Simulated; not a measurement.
Debugging the spin response to a magnetic field of Ca3Lu, space group Pm-3m (unnamed code through its Python package).

Input file `ca3lu.vasp`:
```text
Ca3Lu
1.0
   5.36177500    0.00000000    0.00000000
   0.00000000    5.36177500    0.00000000
   0.00000000    0.00000000    5.36177500
Ca Lu
3 1
Direct
   0.50000000    0.00000000    0.00000000
   0.00000000    0.50000000    0.00000000
   0.00000000    0.00000000    0.50000000
   0.50000000    0.50000000    0.50000000
```

The script, `zeeman_ca3lu.py`:
```python
'''Spin moment of Ca3Lu in a magnetic field.'''

import logging
import sys

import dft as az
from ase.io import read
import numpy as np

logging.basicConfig(stream=sys.stdout, format='[%(levelname)s] %(message)s')
log = logging.getLogger('calc')
log.setLevel(logging.INFO)

FUNCTIONAL = 'pbesol'
KGRID = (4, 4, 4)
FILLING = 'fermi_dirac'
SMEARING_WIDTH = 0.1
MIXING_BETA = 0.005
MAX_ITERATIONS = 65

atoms = read('ca3lu.vasp', format='vasp')
cell = az.Crystal.from_ase(atoms)

calculation = (
    cell.calculation()
    .functional(FUNCTIONAL)
    .basis(35 * az.Ry)
    .kpoints(*KGRID)
    .occupations(FILLING, width=SMEARING_WIDTH)
    .mixing('anderson', beta=MIXING_BETA, ndim=1)
    .scf(max_iterations=MAX_ITERATIONS)
    .spin('collinear')
)
# the field acts on the spins alone; such large fields lift the response over the noise
rows = []
for tesla in [0, 100, 200, 400]:
    report = (calculation.magnetic_field(tesla) if tesla else calculation).run(threads=1).report
    rows.append((tesla, report['magnetization_mub'], report['free_energy_ev'], report['components'].get('e_zeeman', 0.0)))
log.info('         B (T)      moment muB            F eV  Zeeman term eV')
for row in rows:
    log.info(f'{str(row[0]):>14s}  {row[1]:14.4f}  {row[2]:14.5f}  {row[3]:14.5f}')
slope = np.polyfit([row[0] for row in rows], [row[1] for row in rows], 1)[0]
log.info(f'dM/dB = {1000 * slope:.4f} muB per 1000 T per cell')
```

`python zeeman_ca3lu.py` gives:
```text
RunWarning: this spin-polarised run has no starting moment large enough to seed its density, so its SCF can try parallel moments of its own, which can die out, and starts no order whose moments cancel. Behind that start scf.lower_state_search: light tries no other order and makes no probe for moments, and off searches nothing, so another order or size of moments can lie lower. To look for one, give starting moments (crystal.atoms[].spin, magnetization.per_species, magnetization.initial_magnetization; a zero starts none), or type standard, which sets out from equal channels.
RunWarning: the SCF converged with its magnetisation's residual, 1.2e-9 eV, over the default limit relative to the magnetisation's size. A small moment can be far from its converged size, and exchange couplings, spin splittings and forces with it. To hold the whole residual to that limit, set scf.convergence.magnetization_residual_energy_tol: 5.5e-11 eV. On support functions an orbital may still be turning: there an scf.max_iter well over twice this SCF's count can help.
Traceback (most recent call last):
  File "zeeman_ca3lu.py", line 37, in <module>
    report = (calculation.magnetic_field(tesla) if tesla else calculation).run(threads=1).report
             ~~~~~~~~~~~~~~~~~~~~~~~~~~~~~~~~~~~~~~~~~~~~~~~~~~~~~~~~~~~~~~~~~^^^^^^^^^^^
  ...
dft.NonConvergedError: did not converge after 65 iterations: dr2 = 2.01e0 (threshold 1.00e-7), under the density mixer `anderson`; raise `scf.max_iter`, which need not help a stalled SCF, or adjust the mixing (`scf.mixing`) or, under a smearing, its width (`scf.occupations.width`, in either direction: another width is another result); this SCF holds its density and magnetisation to the symmetry operations that it keeps, and cannot end on a state that breaks one of them: if the state sought breaks one, re-run with `crystal.symmetry.detect: false`, without `crystal.symmetry.time_reversal: true`, on a non-collinear deck whose state breaks time reversal, with `crystal.symmetry.time_reversal: false` beside it (there exact exchange or a DFT+U term alone can polarise the run; a magnetic state wants starting moments), where the deck allows it (that run may end on another state, and need not converge either)
```
(Warnings from the package without file and line; library frames cut from the traceback.)

Why does it end like this?

The fault: the mixing step is far too small. The change:

```diff
--- before
+++ after
@@ -17,3 +17,2 @@
 SMEARING_WIDTH = 0.1
-MIXING_BETA = 0.005
 MAX_ITERATIONS = 65
@@ -29,3 +28,2 @@
     .occupations(FILLING, width=SMEARING_WIDTH)
-    .mixing('anderson', beta=MIXING_BETA, ndim=1)
     .scf(max_iterations=MAX_ITERATIONS)
```

With that change:

`python zeeman_ca3lu.py` gives:
```text
RunWarning: this spin-polarised run has no starting moment large enough to seed its density, so its SCF can try parallel moments of its own, which can die out, and starts no order whose moments cancel. Behind that start scf.lower_state_search: light tries no other order and makes no probe for moments, and off searches [...]
[INFO]          B (T)      moment muB            F eV  Zeeman term eV
[INFO]              0          0.0000    -19992.11001         0.00000
[INFO]            100          0.0652    -19992.11020        -0.00038
[INFO]            200          0.1302    -19992.11076        -0.00151
[INFO]            400          0.2596    -19992.11302        -0.00601
[INFO] dM/dB = 0.6489 muB per 1000 T per cell
```
(Warnings from the package without file and line, shortened.)

Notes:
- Absolute energies stand on the zero of these potentials, so only differences at equal settings mean something. A total without «per atom» is that of the cell as typed.
- For a metal this k-point mesh is coarse: on a finer one energies can move by several to tens of meV an atom and pressures by half a GPa or more, differences at one mesh by less.
- The structure comes from a database of computed cells and needn't be a stable or known phase.
- Orbital magnetism is left out. The response of a metal hangs strongly on mesh and smearing, and a straight-line fit holds only where the moment is linear in the field.
- Run time: 69 s on 1 thread of Arm Neoverse V1, with other jobs on the host, peak memory 0.59 GiB.

(Lines on the test bed's own set-up are left out of the output.)
